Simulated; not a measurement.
# GaH3 (triplet): PBE, r2SCAN, PBE0, B3LYP, BHLYP over vertical spin and charge gaps and displaced geometries, cc-pVDZ, part 2 of 3

Gaussian basis; cc-pVDZ, all electrons in the functionals.

## Step 16: PBE0, charge 0, triplet

File in.yaml:

```yaml
crystal:
  periodic: [false, false, false]
  atoms:
    - {symbol: Ga, position_ang: [0.000000, 0.027726, -0.045695]}
    - {symbol: H, position_ang: [0.000000, -1.477599, -0.541473]}
    - {symbol: H, position_ang: [0.405418, -0.220158, 1.851181]}
    - {symbol: H, position_ang: [-0.405418, -0.220158, 1.851181]}
basis:
  gaussian: {orbitals: cc-pVDZ}
magnetization: {spin_polarized: true, initial_magnetization: 2}
hamiltonian: {xc: {name: PBE0}}
output: {orbitals: {seedname: orbitals}}
```

On the command line:

```sh
dft run in.yaml --threads 1 --pin off --events-out ev --progress --plain --max-ram 2393MiB
```

Output, cut to the lines that bear on the results:

```text
Functional definition: PBE0
  name "PBE0"
  cite "Adamo & Barone, J. Chem. Phys. 110, 6158 (1999) doi:10.1063/1.478522"
  cite "Perdew, Burke & Ernzerhof, Phys. Rev. Lett. 77, 3865 (1996) doi:10.1103/PhysRevLett.77.3865"
  parent pbe
[...]
452 factors; integrals over basis functions are off by at most 9.1e-4 eV
[...]
mean field -52415.32758474 eV, -1926.2277603541 hartree, gradient 6.7e-5 eV, S^2 2.003381; 0 other end points of the search recorded, 0 dependent functions left out
reference -52415.32761197 eV, -1926.2277613550 hartree; 18, 16 occupied and 24, 26 virtual orbitals, 452 factors
Total energy: -52415.32761197 eV, -1926.2277613550 hartree
```

Wall time 0.72 s (1 thread of Intel Xeon 6975P-C, shared host).

From the report: ⟨S²⟩ of the determinant 2.003 (pure triplet: 2.00).

## Step 17: PBE0, charge 0, singlet

in.yaml, as its differences from that of step 16:

```diff
@@ -9,3 +9,3 @@
   gaussian: {orbitals: cc-pVDZ}
-magnetization: {spin_polarized: true, initial_magnetization: 2}
+magnetization: {spin_polarized: true, initial_magnetization: 0}
 hamiltonian: {xc: {name: PBE0}}
```

Same command.

Output, cut to the lines that bear on the results:

```text
Functional definition: PBE0
  name "PBE0"
  cite "Adamo & Barone, J. Chem. Phys. 110, 6158 (1999) doi:10.1063/1.478522"
  cite "Perdew, Burke & Ernzerhof, Phys. Rev. Lett. 77, 3865 (1996) doi:10.1103/PhysRevLett.77.3865"
  parent pbe
[...]
452 factors; integrals over basis functions are off by at most 9.1e-4 eV
[...]
mean field -52416.22578142 eV, -1926.2607684734 hartree, gradient 4.5e-6 eV, S^2 0.000000; 1 other end points of the search recorded, 0 dependent functions left out
reference -52416.22580535 eV, -1926.2607693526 hartree; 17, 17 occupied and 25, 25 virtual orbitals, 452 factors
Total energy: -52416.22580535 eV, -1926.2607693526 hartree
```

Wall time 1.1 s (1 thread of Intel Xeon 6975P-C, shared host).

From the report: ⟨S²⟩ of the determinant 0.000 (pure singlet: 0.00).

From charge 0, triplet: -20.7 kcal/mol.

## Step 18: PBE0, charge 0, quintet

in.yaml, as its differences from that of step 17:

```diff
@@ -9,4 +9,4 @@
   gaussian: {orbitals: cc-pVDZ}
-magnetization: {spin_polarized: true, initial_magnetization: 0}
+magnetization: {spin_polarized: true, initial_magnetization: 4}
 hamiltonian: {xc: {name: PBE0}}
-output: {orbitals: {seedname: orbitals}}
+output: {forces: true, orbitals: {seedname: orbitals}}
```

Launched as before.

Output:

```text
Functional definition: PBE0
  name "PBE0"
  cite "Adamo & Barone, J. Chem. Phys. 110, 6158 (1999) doi:10.1063/1.478522"
  cite "Perdew, Burke & Ernzerhof, Phys. Rev. Lett. 77, 3865 (1996) doi:10.1103/PhysRevLett.77.3865"
  parent pbe
  parameter a = 0.25
  parameter kappa = 0.804
  parameter beta = 0.06672455060314922
  exchange = (1 - a)*pbe_x(kappa = kappa, mu = beta*pi^2/3) + a*exact_x
  correlation = pbe_c(beta = beta)
452 factors; integrals over basis functions are off by at most 9.1e-4 eV
mean field evaluation 1: about -52407.4139 eV, gradient 6.7e0 eV
mean field evaluation 2: about -52407.6209 eV, gradient 5.1e0 eV
mean field evaluation 4: about -52407.9614 eV, gradient 2.8e-1 eV
mean field evaluation 8: about -52407.9964 eV, gradient 2.7e-2 eV
mean field evaluation 16: about -52407.9964 eV, gradient 2.0e-5 eV
mean field -52407.99636659 eV, -1925.9583430565 hartree, gradient 2.0e-5 eV, S^2 6.002209; 0 other end points of the search recorded, 0 dependent functions left out
the calculation of the forces begins
reference -52407.99639579 eV, -1925.9583441294 hartree; 19, 15 occupied and 23, 27 virtual orbitals, 452 factors
Total energy: -52407.99639579 eV, -1925.9583441294 hartree
Atom 0 at     0.000000     0.027726    -0.045695 Å, force     0.000000     3.353147    -1.251196 eV/Å
Atom 1 at     0.000000    -1.477599    -0.541473 Å, force     0.000000    -3.034989    -0.963323 eV/Å
Atom 2 at     0.405418    -0.220158     1.851181 Å, force     0.208300    -0.159079     1.107259 eV/Å
Atom 3 at    -0.405418    -0.220158     1.851181 Å, force    -0.208300    -0.159079     1.107259 eV/Å
Dipole moment:    -0.000000    -0.373879     0.344879 e Å
```

Run time: 0.93 s. Hardware: 1 thread of Intel Xeon 6975P-C, shared host.

From the report: ⟨S²⟩ of the determinant 6.002 (pure quintet: 6.00).

From charge 0, triplet: +169.1 kcal/mol.

## Step 19: PBE0, charge 1, doublet

in.yaml, as its differences from that of step 18:

```diff
@@ -9,4 +9,5 @@
   gaussian: {orbitals: cc-pVDZ}
-magnetization: {spin_polarized: true, initial_magnetization: 4}
+total_charge: 1
+magnetization: {spin_polarized: true, initial_magnetization: 1}
 hamiltonian: {xc: {name: PBE0}}
-output: {forces: true, orbitals: {seedname: orbitals}}
+output: {orbitals: {seedname: orbitals}}
```

Launched as before.

Output, cut to the lines that bear on the results:

```text
Functional definition: PBE0
  name "PBE0"
  cite "Adamo & Barone, J. Chem. Phys. 110, 6158 (1999) doi:10.1063/1.478522"
  cite "Perdew, Burke & Ernzerhof, Phys. Rev. Lett. 77, 3865 (1996) doi:10.1103/PhysRevLett.77.3865"
  parent pbe
[...]
452 factors; integrals over basis functions are off by at most 9.1e-4 eV
[...]
mean field -52408.60959269 eV, -1925.9808786999 hartree, gradient 4.6e-5 eV, S^2 0.756890; 0 other end points of the search recorded, 0 dependent functions left out
reference -52408.60961879 eV, -1925.9808796591 hartree; 17, 16 occupied and 25, 26 virtual orbitals, 452 factors
Total energy: -52408.60961879 eV, -1925.9808796591 hartree
```

Wall time 0.87 s (1 thread of Intel Xeon 6975P-C, shared host).

From the report: ⟨S²⟩ of the determinant 0.757 (pure doublet: 0.75).

From charge 0, triplet: +154.9 kcal/mol.

## Step 20: PBE0, charge 1, quartet

in.yaml, as its differences from that of step 19:

```diff
@@ -10,4 +10,4 @@
 total_charge: 1
-magnetization: {spin_polarized: true, initial_magnetization: 1}
+magnetization: {spin_polarized: true, initial_magnetization: 3}
 hamiltonian: {xc: {name: PBE0}}
-output: {orbitals: {seedname: orbitals}}
+output: {forces: true, orbitals: {seedname: orbitals}}
```

The command is unchanged.

Output:

```text
Functional definition: PBE0
  name "PBE0"
  cite "Adamo & Barone, J. Chem. Phys. 110, 6158 (1999) doi:10.1063/1.478522"
  cite "Perdew, Burke & Ernzerhof, Phys. Rev. Lett. 77, 3865 (1996) doi:10.1103/PhysRevLett.77.3865"
  parent pbe
  parameter a = 0.25
  parameter kappa = 0.804
  parameter beta = 0.06672455060314922
  exchange = (1 - a)*pbe_x(kappa = kappa, mu = beta*pi^2/3) + a*exact_x
  correlation = pbe_c(beta = beta)
452 factors; integrals over basis functions are off by at most 9.1e-4 eV
mean field evaluation 1: about -52401.6046 eV, gradient 9.9e0 eV
mean field evaluation 2: about -52401.4700 eV, gradient 1.0e1 eV
mean field evaluation 4: about -52402.8624 eV, gradient 4.8e-1 eV
mean field evaluation 8: about -52402.8972 eV, gradient 5.1e-2 eV
mean field evaluation 16: about -52402.8973 eV, gradient 2.5e-5 eV
mean field -52402.89725683 eV, -1925.7709542290 hartree, gradient 2.5e-5 eV, S^2 3.752058; 0 other end points of the search recorded, 0 dependent functions left out
the calculation of the forces begins
reference -52402.89728548 eV, -1925.7709552817 hartree; 18, 15 occupied and 24, 27 virtual orbitals, 452 factors
Total energy: -52402.89728548 eV, -1925.7709552817 hartree
Atom 0 at     0.000000     0.027726    -0.045695 Å, force     0.000000     4.004207     1.725038 eV/Å
Atom 1 at     0.000000    -1.477599    -0.541473 Å, force    -0.000000    -3.745195    -0.745852 eV/Å
Atom 2 at     0.405418    -0.220158     1.851181 Å, force     1.229645    -0.129506    -0.489593 eV/Å
Atom 3 at    -0.405418    -0.220158     1.851181 Å, force    -1.229645    -0.129506    -0.489593 eV/Å
Dipole moment:    -0.000000    -0.416850     0.182185 e Å
```

Wall time 1 s (1 thread of Intel Xeon 6975P-C, shared host).

From the report: ⟨S²⟩ of the determinant 3.752 (pure quartet: 3.75).

From charge 0, triplet: +286.7 kcal/mol.

## Step 21: PBE0, displaced geometry v1

File in.yaml:

```yaml
crystal:
  periodic: [false, false, false]
  atoms:
    - {symbol: Ga, position_ang: [0.000130, 0.027624, -0.044463]}
    - {symbol: H, position_ang: [-0.000704, -1.493844, -0.551395]}
    - {symbol: H, position_ang: [0.452678, -0.177093, 1.798646]}
    - {symbol: H, position_ang: [-0.460935, -0.239907, 1.828449]}
basis:
  gaussian: {orbitals: cc-pVDZ}
magnetization: {spin_polarized: true, initial_magnetization: 2}
hamiltonian: {xc: {name: PBE0}}
output: {orbitals: {seedname: orbitals}}
```

Launched as before.

Output, cut to the lines that bear on the results:

```text
Functional definition: PBE0
  name "PBE0"
  cite "Adamo & Barone, J. Chem. Phys. 110, 6158 (1999) doi:10.1063/1.478522"
  cite "Perdew, Burke & Ernzerhof, Phys. Rev. Lett. 77, 3865 (1996) doi:10.1103/PhysRevLett.77.3865"
  parent pbe
[...]
452 factors; integrals over basis functions are off by at most 8.8e-4 eV
[...]
mean field -52415.27672556 eV, -1926.2258913135 hartree, gradient 6.7e-5 eV, S^2 2.003426; 0 other end points of the search recorded, 0 dependent functions left out
reference -52415.27675286 eV, -1926.2258923169 hartree; 18, 16 occupied and 24, 26 virtual orbitals, 452 factors
Total energy: -52415.27675286 eV, -1926.2258923169 hartree
```

It took 0.75 s on 1 thread of Intel Xeon 6975P-C, shared host.

From the report: ⟨S²⟩ of the determinant 2.003 (pure triplet: 2.00).

From charge 0, triplet: +1.2 kcal/mol.

The fields below are evaluated on a grid from the run's orbitals.

Frontier orbitals at PBE0/cc-pVDZ (alpha spin), with the share of their density that lies nearest to each atom:

```csv
orbital,energy (eV),lies on
HOMO-1,-6.97,Ga1 64 %; H2 26 %
HOMO,-4.78,"Ga1 50 %; H3, H4 about 20 % each; H2 9 %"
LUMO,-0.22,Ga1 55 %; H2 19 %; H4 15 %
```

ELF in a plane through or near 2 of the atoms.

Values, 10 rows by 14 columns:
```
0.00 0.00 0.00 0.00 0.01 0.05 0.08 0.05 0.01 0.00 0.00 0.00 0.00 0.00
0.00 0.00 0.00 0.02 0.22 0.56 0.69 0.51 0.17 0.02 0.00 0.00 0.00 0.00
0.00 0.00 0.00 0.10 0.37 0.37 0.36 0.48 0.29 0.02 0.00 0.00 0.00 0.00
0.00 0.00 0.01 0.19 0.25 0.28 0.70 0.17 0.13 0.05 0.02 0.00 0.00 0.00
0.00 0.00 0.09 0.59 0.39 0.42 0.38 0.16 0.53 0.84 0.45 0.03 0.00 0.00
0.00 0.02 0.59 0.99 0.99 0.67 0.17 0.28 0.98 0.99 0.91 0.13 0.00 0.00
0.00 0.01 0.63 1.00 1.00 0.99 0.41 0.19 0.92 0.96 0.65 0.06 0.00 0.00
0.00 0.00 0.09 0.86 0.97 0.83 0.08 0.01 0.09 0.15 0.04 0.00 0.00 0.00
0.00 0.00 0.00 0.03 0.09 0.04 0.00 0.00 0.00 0.00 0.00 0.00 0.00 0.00
0.00 0.00 0.00 0.00 0.00 0.00 0.00 0.00 0.00 0.00 0.00 0.00 0.00 0.00
```
The map spans 8.4 Å across and 6.7 Å up, centred on the molecule. Atoms in the plane (x, y in Å): Ga1 (-0.6, 0.8), H2 (-1.6, -0.5).

On the surface of density 0.002 e/bohr³ the electrostatic potential runs from -0.22 to 1.39 V.

The spin density lies nearest to Ga1 59 %; H2 16 %; H3, H4 about 12 % each.

## Step 22: PBE0, displaced geometry v2

File in.yaml:

```yaml
crystal:
  periodic: [false, false, false]
  atoms:
    - {symbol: Ga, position_ang: [0.003578, 0.029042, -0.046203]}
    - {symbol: H, position_ang: [-0.161296, -1.467909, -0.530387]}
    - {symbol: H, position_ang: [0.320743, -0.242892, 1.854087]}
    - {symbol: H, position_ang: [-0.406985, -0.298161, 1.872301]}
basis:
  gaussian: {orbitals: cc-pVDZ}
magnetization: {spin_polarized: true, initial_magnetization: 2}
hamiltonian: {xc: {name: PBE0}}
output: {forces: true, orbitals: {seedname: orbitals}}
```

Launched as before.

Output:

```text
Functional definition: PBE0
  name "PBE0"
  cite "Adamo & Barone, J. Chem. Phys. 110, 6158 (1999) doi:10.1063/1.478522"
  cite "Perdew, Burke & Ernzerhof, Phys. Rev. Lett. 77, 3865 (1996) doi:10.1103/PhysRevLett.77.3865"
  parent pbe
  parameter a = 0.25
  parameter kappa = 0.804
  parameter beta = 0.06672455060314922
  exchange = (1 - a)*pbe_x(kappa = kappa, mu = beta*pi^2/3) + a*exact_x
  correlation = pbe_c(beta = beta)
450 factors; integrals over basis functions are off by at most 1.2e-3 eV
mean field evaluation 1: about -52414.7157 eV, gradient 6.8e0 eV
mean field evaluation 2: about -52415.0287 eV, gradient 4.1e0 eV
mean field evaluation 4: about -52415.1798 eV, gradient 6.2e-1 eV
mean field evaluation 8: about -52415.2110 eV, gradient 5.4e-2 eV
mean field evaluation 16: about -52415.2111 eV, gradient 5.8e-5 eV
mean field -52415.21108077 eV, -1926.2234789122 hartree, gradient 5.8e-5 eV, S^2 2.003468; 0 other end points of the search recorded, 0 dependent functions left out
the calculation of the forces begins
reference -52415.21110792 eV, -1926.2234799099 hartree; 18, 16 occupied and 24, 26 virtual orbitals, 450 factors
Total energy: -52415.21110792 eV, -1926.2234799099 hartree
Atom 0 at     0.003578     0.029042    -0.046203 Å, force    -0.063480     0.115115    -0.253164 eV/Å
Atom 1 at    -0.161296    -1.467909    -0.530387 Å, force     0.035683    -0.073072    -0.024597 eV/Å
Atom 2 at     0.320743    -0.242892     1.854087 Å, force     2.672365     0.076780     0.133788 eV/Å
Atom 3 at    -0.406985    -0.298161     1.872301 Å, force    -2.644567    -0.118822     0.143973 eV/Å
Dipole moment:     0.009829     0.027707     0.188634 e Å
```

Wall time 1 s (1 thread of Intel Xeon 6975P-C, shared host).

From the report: ⟨S²⟩ of the determinant 2.003 (pure triplet: 2.00).

From charge 0, triplet: +2.7 kcal/mol.

## Step 23: B3LYP, charge 0, triplet

File in.yaml:

```yaml
crystal:
  periodic: [false, false, false]
  atoms:
    - {symbol: Ga, position_ang: [0.000000, 0.027726, -0.045695]}
    - {symbol: H, position_ang: [0.000000, -1.477599, -0.541473]}
    - {symbol: H, position_ang: [0.405418, -0.220158, 1.851181]}
    - {symbol: H, position_ang: [-0.405418, -0.220158, 1.851181]}
basis:
  gaussian: {orbitals: cc-pVDZ}
magnetization: {spin_polarized: true, initial_magnetization: 2}
hamiltonian: {xc: {name: B3LYP}}
```

The command is unchanged.

Output, cut to the lines that bear on the results:

```text
Functional definition: B3LYP
  name "B3LYP"
  cite "Stephens, Devlin, Chabalowski & Frisch, J. Phys. Chem. 98, 11623 (1994) doi:10.1021/j100096a001"
  cite "Becke, Phys. Rev. A 38, 3098 (1988) doi:10.1103/PhysRevA.38.3098"
  cite "Lee, Yang & Parr, Phys. Rev. B 37, 785 (1988) doi:10.1103/PhysRevB.37.785"
  cite "Vosko, Wilk & Nusair, Can. J. Phys. 58, 1200 (1980) doi:10.1139/p80-159"
[...]
452 factors; integrals over basis functions are off by at most 9.1e-4 eV
[...]
mean field -52423.81126986 eV, -1926.5395300317 hartree, gradient 6.0e-5 eV, S^2 2.003271; 0 other end points of the search recorded, 0 dependent functions left out
reference -52423.81146820 eV, -1926.5395373208 hartree; 18, 16 occupied and 24, 26 virtual orbitals, 452 factors
Total energy: -52423.81146820 eV, -1926.5395373208 hartree
```

It took 0.78 s on 1 thread of Intel Xeon 6975P-C, shared host.

From the report: ⟨S²⟩ of the determinant 2.003 (pure triplet: 2.00).

## Step 24: B3LYP, charge 0, singlet

in.yaml, as its differences from that of step 23:

```diff
@@ -9,3 +9,3 @@
   gaussian: {orbitals: cc-pVDZ}
-magnetization: {spin_polarized: true, initial_magnetization: 2}
+magnetization: {spin_polarized: true, initial_magnetization: 0}
 hamiltonian: {xc: {name: B3LYP}}
```

Launched as before.

Output, cut to the lines that bear on the results:

```text
Functional definition: B3LYP
  name "B3LYP"
  cite "Stephens, Devlin, Chabalowski & Frisch, J. Phys. Chem. 98, 11623 (1994) doi:10.1021/j100096a001"
  cite "Becke, Phys. Rev. A 38, 3098 (1988) doi:10.1103/PhysRevA.38.3098"
  cite "Lee, Yang & Parr, Phys. Rev. B 37, 785 (1988) doi:10.1103/PhysRevB.37.785"
  cite "Vosko, Wilk & Nusair, Can. J. Phys. 58, 1200 (1980) doi:10.1139/p80-159"
[...]
452 factors; integrals over basis functions are off by at most 9.1e-4 eV
[...]
mean field -52424.92559505 eV, -1926.5804807274 hartree, gradient 3.4e-6 eV, S^2 0.000000; 1 other end points of the search recorded, 0 dependent functions left out
reference -52424.92579287 eV, -1926.5804879970 hartree; 17, 17 occupied and 25, 25 virtual orbitals, 452 factors
Total energy: -52424.92579287 eV, -1926.5804879970 hartree
```

It took 0.93 s on 1 thread of Intel Xeon 6975P-C, shared host.

From the report: ⟨S²⟩ of the determinant 0.000 (pure singlet: 0.00).

From charge 0, triplet: -25.7 kcal/mol.

## Step 25: B3LYP, charge 0, quintet

in.yaml, as its differences from that of step 24:

```diff
@@ -9,3 +9,3 @@
   gaussian: {orbitals: cc-pVDZ}
-magnetization: {spin_polarized: true, initial_magnetization: 0}
+magnetization: {spin_polarized: true, initial_magnetization: 4}
 hamiltonian: {xc: {name: B3LYP}}
```

Same command.

Output, cut to the lines that bear on the results:

```text
Functional definition: B3LYP
  name "B3LYP"
  cite "Stephens, Devlin, Chabalowski & Frisch, J. Phys. Chem. 98, 11623 (1994) doi:10.1021/j100096a001"
  cite "Becke, Phys. Rev. A 38, 3098 (1988) doi:10.1103/PhysRevA.38.3098"
  cite "Lee, Yang & Parr, Phys. Rev. B 37, 785 (1988) doi:10.1103/PhysRevB.37.785"
  cite "Vosko, Wilk & Nusair, Can. J. Phys. 58, 1200 (1980) doi:10.1139/p80-159"
[...]
452 factors; integrals over basis functions are off by at most 9.1e-4 eV
[...]
mean field -52416.13367582 eV, -1926.2573836548 hartree, gradient 2.9e-5 eV, S^2 6.001915; 0 other end points of the search recorded, 0 dependent functions left out
reference -52416.13388261 eV, -1926.2573912544 hartree; 19, 15 occupied and 23, 27 virtual orbitals, 452 factors
Total energy: -52416.13388261 eV, -1926.2573912544 hartree
```

It took 0.72 s on 1 thread of Intel Xeon 6975P-C, shared host.

From the report: ⟨S²⟩ of the determinant 6.002 (pure quintet: 6.00).

From charge 0, triplet: +177.0 kcal/mol.

## Step 26: B3LYP, charge 1, doublet

in.yaml, as its differences from that of step 25:

```diff
@@ -9,3 +9,4 @@
   gaussian: {orbitals: cc-pVDZ}
-magnetization: {spin_polarized: true, initial_magnetization: 4}
+total_charge: 1
+magnetization: {spin_polarized: true, initial_magnetization: 1}
 hamiltonian: {xc: {name: B3LYP}}
```

Same command.

Output, cut to the lines that bear on the results:

```text
Functional definition: B3LYP
  name "B3LYP"
  cite "Stephens, Devlin, Chabalowski & Frisch, J. Phys. Chem. 98, 11623 (1994) doi:10.1021/j100096a001"
  cite "Becke, Phys. Rev. A 38, 3098 (1988) doi:10.1103/PhysRevA.38.3098"
  cite "Lee, Yang & Parr, Phys. Rev. B 37, 785 (1988) doi:10.1103/PhysRevB.37.785"
  cite "Vosko, Wilk & Nusair, Can. J. Phys. 58, 1200 (1980) doi:10.1139/p80-159"
[...]
452 factors; integrals over basis functions are off by at most 9.1e-4 eV
[...]
mean field -52417.14696255 eV, -1926.2946212555 hartree, gradient 4.2e-5 eV, S^2 0.756184; 0 other end points of the search recorded, 0 dependent functions left out
reference -52417.14715675 eV, -1926.2946283921 hartree; 17, 16 occupied and 25, 26 virtual orbitals, 452 factors
Total energy: -52417.14715675 eV, -1926.2946283921 hartree
```

It took 0.72 s on 1 thread of Intel Xeon 6975P-C, shared host.

From the report: ⟨S²⟩ of the determinant 0.756 (pure doublet: 0.75).

From charge 0, triplet: +153.7 kcal/mol.

## Step 27: B3LYP, charge 1, quartet

in.yaml, as its differences from that of step 26:

```diff
@@ -10,3 +10,3 @@
 total_charge: 1
-magnetization: {spin_polarized: true, initial_magnetization: 1}
+magnetization: {spin_polarized: true, initial_magnetization: 3}
 hamiltonian: {xc: {name: B3LYP}}
```

Launched as before.

Output, cut to the lines that bear on the results:

```text
Functional definition: B3LYP
  name "B3LYP"
  cite "Stephens, Devlin, Chabalowski & Frisch, J. Phys. Chem. 98, 11623 (1994) doi:10.1021/j100096a001"
  cite "Becke, Phys. Rev. A 38, 3098 (1988) doi:10.1103/PhysRevA.38.3098"
  cite "Lee, Yang & Parr, Phys. Rev. B 37, 785 (1988) doi:10.1103/PhysRevB.37.785"
  cite "Vosko, Wilk & Nusair, Can. J. Phys. 58, 1200 (1980) doi:10.1139/p80-159"
[...]
452 factors; integrals over basis functions are off by at most 9.1e-4 eV
[...]
mean field -52411.13650799 eV, -1926.0737411245 hartree, gradient 2.9e-5 eV, S^2 3.752141; 0 other end points of the search recorded, 0 dependent functions left out
reference -52411.13670547 eV, -1926.0737483817 hartree; 18, 15 occupied and 24, 27 virtual orbitals, 452 factors
Total energy: -52411.13670547 eV, -1926.0737483817 hartree
```

Wall time 0.72 s (1 thread of Intel Xeon 6975P-C, shared host).

From the report: ⟨S²⟩ of the determinant 3.752 (pure quartet: 3.75).

From charge 0, triplet: +292.3 kcal/mol.

## Step 28: B3LYP, displaced geometry v1

File in.yaml:

```yaml
crystal:
  periodic: [false, false, false]
  atoms:
    - {symbol: Ga, position_ang: [0.000130, 0.027624, -0.044463]}
    - {symbol: H, position_ang: [-0.000704, -1.493844, -0.551395]}
    - {symbol: H, position_ang: [0.452678, -0.177093, 1.798646]}
    - {symbol: H, position_ang: [-0.460935, -0.239907, 1.828449]}
basis:
  gaussian: {orbitals: cc-pVDZ}
magnetization: {spin_polarized: true, initial_magnetization: 2}
hamiltonian: {xc: {name: B3LYP}}
```

Same command.

Output, cut to the lines that bear on the results:

```text
Functional definition: B3LYP
  name "B3LYP"
  cite "Stephens, Devlin, Chabalowski & Frisch, J. Phys. Chem. 98, 11623 (1994) doi:10.1021/j100096a001"
  cite "Becke, Phys. Rev. A 38, 3098 (1988) doi:10.1103/PhysRevA.38.3098"
  cite "Lee, Yang & Parr, Phys. Rev. B 37, 785 (1988) doi:10.1103/PhysRevB.37.785"
  cite "Vosko, Wilk & Nusair, Can. J. Phys. 58, 1200 (1980) doi:10.1139/p80-159"
[...]
452 factors; integrals over basis functions are off by at most 8.8e-4 eV
[...]
mean field -52423.75435007 eV, -1926.5374382681 hartree, gradient 7.5e-5 eV, S^2 2.003357; 0 other end points of the search recorded, 0 dependent functions left out
reference -52423.75454961 eV, -1926.5374456012 hartree; 18, 16 occupied and 24, 26 virtual orbitals, 452 factors
Total energy: -52423.75454961 eV, -1926.5374456012 hartree
```

Wall time 0.68 s (1 thread of Intel Xeon 6975P-C, shared host).

From the report: ⟨S²⟩ of the determinant 2.003 (pure triplet: 2.00).

From charge 0, triplet: +1.3 kcal/mol.

(Part 2 of 3 ends here.)
